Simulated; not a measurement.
# C₂H₄FGa: inputs that go wrong

3 inputs were typed for C₂H₄FGa. Each is run as it stands; the log then has to tell whether the result can be used.

Program: an electronic-structure code, Gaussian basis. Level of theory: the settings change from run to run. These are calculated values, not measurements.

## 1. The geometry

The structure was relaxed beforehand with PBE0-D4 in a triple-zeta def2 set.

SMILES `C=[C](F)[GaH2]`, 8 atoms, charge 0, spin multiplicity 1.

Atoms are counted from 1 here; the program's logs count them from 0.

Bond lengths: C1–C2 1.328 Å, C1–H5 1.082 Å, C1–H6 1.086 Å, C2–F3 1.355 Å, C2–Ga4 1.966 Å, Ga4–H7 1.562 Å, Ga4–H8 1.566 Å. Angles: C2–C1–H5 119.4°, C2–C1–H6 122.0°, H5–C1–H6 118.5°, C1–C2–F3 118.0°, C1–C2–Ga4 124.3°, F3–C2–Ga4 117.7°, C2–Ga4–H7 120.4°, C2–Ga4–H8 115.9°, H7–Ga4–H8 123.7°.

## 2. Input 1

Input file in.yaml:

```yaml
crystal:
  periodic: [false, false, false]
  atoms:
    - {symbol: C, position_ang: [1.044554, 0.794106, 0.556938]}
    - {symbol: C, position_ang: [0.050901, 0.547174, -0.289316]}
    - {symbol: F, position_ang: [-0.263374, 1.501134, -1.198255]}
    - {symbol: Ga, position_ang: [-0.997812, -1.115878, -0.309752]}
    - {symbol: H, position_ang: [1.314311, 0.047488, 1.292515]}
    - {symbol: H, position_ang: [1.600311, 1.726637, 0.536167]}
    - {symbol: H, position_ang: [-2.149426, -1.311885, -1.347030]}
    - {symbol: H, position_ang: [-0.599465, -2.188785, 0.758744]}
basis:
  gaussian: {orbitals: ANO-RCC-VTZP}
total_charge: -1
magnetization: {spin_polarized: true, initial_magnetization: 2}
hamiltonian: {xc: {name: SVWN5}}
output: {forces: true}
```

On the command line:

```sh
$ dft run in.yaml --threads 2 --pin off --events-out ev --progress --plain --max-ram 4352MiB
```

What it wrote:

```text
Error: a molecule whose nuclei and cores have a total charge of 56 cannot have a net charge of -1 together with 2 unpaired electrons
```

It took 0.05 s on 2 threads of Arm Neoverse V2, shared host.

What is wrong: The program refused the input. The number of unpaired electrons doesn't fit the electron count. Cure: make charge and initial_magnetization agree: an even electron count takes an even number of unpaired electrons.

## 3. Input 2

Input file in.yaml:

```yaml
crystal:
  periodic: [false, false, false]
  atoms:
    - {symbol: C, position_ang: [1.169901, 0.889399, 0.623771]}
    - {symbol: C, position_ang: [0.057009, 0.612835, -0.324034]}
    - {symbol: F, position_ang: [-0.294979, 1.681270, -1.342046]}
    - {symbol: Ga, position_ang: [-1.117550, -1.249784, -0.346923]}
    - {symbol: H, position_ang: [1.472029, 0.053186, 1.447617]}
    - {symbol: H, position_ang: [1.792348, 1.933833, 0.600507]}
    - {symbol: H, position_ang: [-2.407357, -1.469312, -1.508674]}
    - {symbol: H, position_ang: [-0.671401, -2.451439, 0.849793]}
basis:
  gaussian: {orbitals: cc-pVTZ}
hamiltonian: {xc: {name: HF}}
correlation: {active_space: {window: {electrons: 6, orbitals: 2}}}
output: {forces: true}
```

Same command.

What it wrote:

```text
Functional definition: HF
  name "HF"
  cite "Fock, Z. Phys. 61, 126 (1930) doi:10.1007/BF01340294"
  parent pbe
  exchange = exact_x
  correlation = 0
1141 factors; integrals over basis functions are off by at most 8.8e-4 eV
mean field evaluation 1: about -57160.4293 eV, gradient 2.9e1 eV
mean field evaluation 2: about -57160.5199 eV, gradient 3.0e1 eV
mean field evaluation 4: about -57163.0794 eV, gradient 3.8e0 eV
mean field evaluation 8: about -57163.1623 eV, gradient 3.9e-1 eV
mean field evaluation 16: about -57163.1638 eV, gradient 2.3e-6 eV
mean field -57163.16377372 eV, -2100.7075221001 hartree, gradient 2.3e-6 eV, S^2 0.000000; 0 other end points of the search recorded, 0 dependent functions left out
reference -57163.16377372 eV, -2100.7075221001 hartree; 28, 28 occupied and 161, 161 virtual orbitals, 1141 factors
Error: 6 electrons in 2 orbitals form no window around the highest filled level of the reference
```

Run time: 1.9 s. Hardware: 2 threads of Arm Neoverse V2, shared host.

What is wrong: It ended in an error. The active space doesn't fit the electrons. Its coordinates are also moved off the relaxed structure. To mend it, choose a window whose electrons and orbitals fit the reference.

## 4. Input 3

Input file in.yaml:

```yaml
crystal:
  periodic: [false, false, false]
  atoms:
    - {symbol: C, position_ang: [1.973923, 1.500644, 1.052461]}
    - {symbol: C, position_ang: [0.096189, 1.034009, -0.546729]}
    - {symbol: F, position_ang: [-0.497705, 2.836733, -2.264375]}
    - {symbol: Ga, position_ang: [-1.885593, -2.108705, -0.585347]}
    - {symbol: H, position_ang: [2.483689, 0.089739, 2.442501]}
    - {symbol: H, position_ang: [3.024150, 3.262872, 1.013209]}
    - {symbol: H, position_ang: [-4.061827, -2.479105, -2.545519]}
    - {symbol: H, position_ang: [-1.132826, -4.136206, 1.433818]}
basis:
  gaussian: {orbitals: aug-cc-pVTZ, fitting: {mean_field: def2-universal-jkfit}, final_grid: {core_spheres: 8, valence_spheres: 7, degree: 23}}
hamiltonian: {xc: {name: B3LYP5}}
output: {forces: true}
```

Launched as before.

What it wrote:

```text
Functional definition: B3LYP5
  name "B3LYP5"
  cite "Stephens, Devlin, Chabalowski & Frisch, J. Phys. Chem. 98, 11623 (1994) doi:10.1021/j100096a001"
  cite "Becke, Phys. Rev. A 38, 3098 (1988) doi:10.1103/PhysRevA.38.3098"
  cite "Lee, Yang & Parr, Phys. Rev. B 37, 785 (1988) doi:10.1103/PhysRevB.37.785"
  cite "Vosko, Wilk & Nusair, Can. J. Phys. 58, 1200 (1980) doi:10.1139/p80-159"
  parameter a0 = 0.2
  parameter ax = 0.72
  parameter ac = 0.81
  exchange = (1 - a0 - ax)*slater_x + ax*b88_x + a0*exact_x
  correlation = (1 - ac)*vwn5_c + ac*lyp_c
565 factors; integrals over basis functions are off by at most 1.5e0 eV
mean field evaluation 1: about -57188.0724 eV, gradient 6.4e1 eV
mean field evaluation 2: about -56698.4399 eV, gradient 2.7e2 eV
mean field evaluation 4: about -56824.9246 eV, gradient 2.4e2 eV
mean field evaluation 8: about -57205.4585 eV, gradient 6.2e0 eV
mean field evaluation 16: about -57205.7977 eV, gradient 3.6e-4 eV
mean field evaluation 32: about -57204.9849 eV, gradient 7.2e0 eV
mean field -57205.79774961 eV, -2102.2742918159 hartree, gradient 2.5e-5 eV, S^2 0.000000; 4 other end points of the search recorded, 0 dependent functions left out
the calculation of the forces begins
reference -57205.79823401 eV, -2102.2743096172 hartree; 28, 28 occupied and 261, 261 virtual orbitals, 565 factors
Total energy: -57205.79823401 eV, -2102.2743096172 hartree
Atom 0 at     1.973923     1.500644     1.052461 Å, force    -0.086524     0.438707     0.616892 eV/Å
Atom 1 at     0.096189     1.034009    -0.546729 Å, force     1.388595     1.542302    -0.311416 eV/Å
Atom 2 at    -0.497705     2.836733    -2.264375 Å, force     0.529619    -1.589219     1.663121 eV/Å
Atom 3 at    -1.885593    -2.108705    -0.585347 Å, force    -0.521348    -0.564932     0.055203 eV/Å
Atom 4 at     2.483689     0.089739     2.442501 Å, force    -0.491197     2.102591    -2.115667 eV/Å
Atom 5 at     3.024150     3.262872     1.013209 Å, force    -1.367085    -2.763049     0.110371 eV/Å
Atom 6 at    -4.061827    -2.479105    -2.545519 Å, force     0.745570     0.143523     0.637229 eV/Å
Atom 7 at    -1.132826    -4.136206     1.433818 Å, force    -0.197629     0.690079    -0.655733 eV/Å
Dipole moment:     0.252488    -1.094557     0.917465 e Å
```

Run time: 19 s. Hardware: 2 threads of Arm Neoverse V2, shared host; peak memory 0.49 GiB.

**Diagnosis.** The run converged, but a converged run isn't a right one. The coordinates are in bohr but typed as ångström. The shortest distance is 2.05 Å (C1–H5), against 1.08 Å in the relaxed molecule. Its energy is no property of the relaxed molecule. To mend it, take the coordinates from the file in ångström.

## 5. Summary

| input | level | ended | cause | time |
| --- | --- | --- | --- | --- |
| 1 | SVWN5/ANO-RCC-VTZP | refused | the number of unpaired electrons doesn't fit the electron count | 0.05 s |
| 2 | HF/cc-pVTZ | stopped by an error | the active space doesn't fit the electrons | 1.9 s |
| 3 | B3LYP5/aug-cc-pVTZ | converged | the coordinates are in bohr but typed as ångström | 19 s |

**Reading.** 1 refused, 1 stopped by an error, 1 converged. A refusal costs next to no computing time. The dangerous case is the input that converges on a wrong geometry, charge, spin, basis or grid: often only a look at the input shows it.
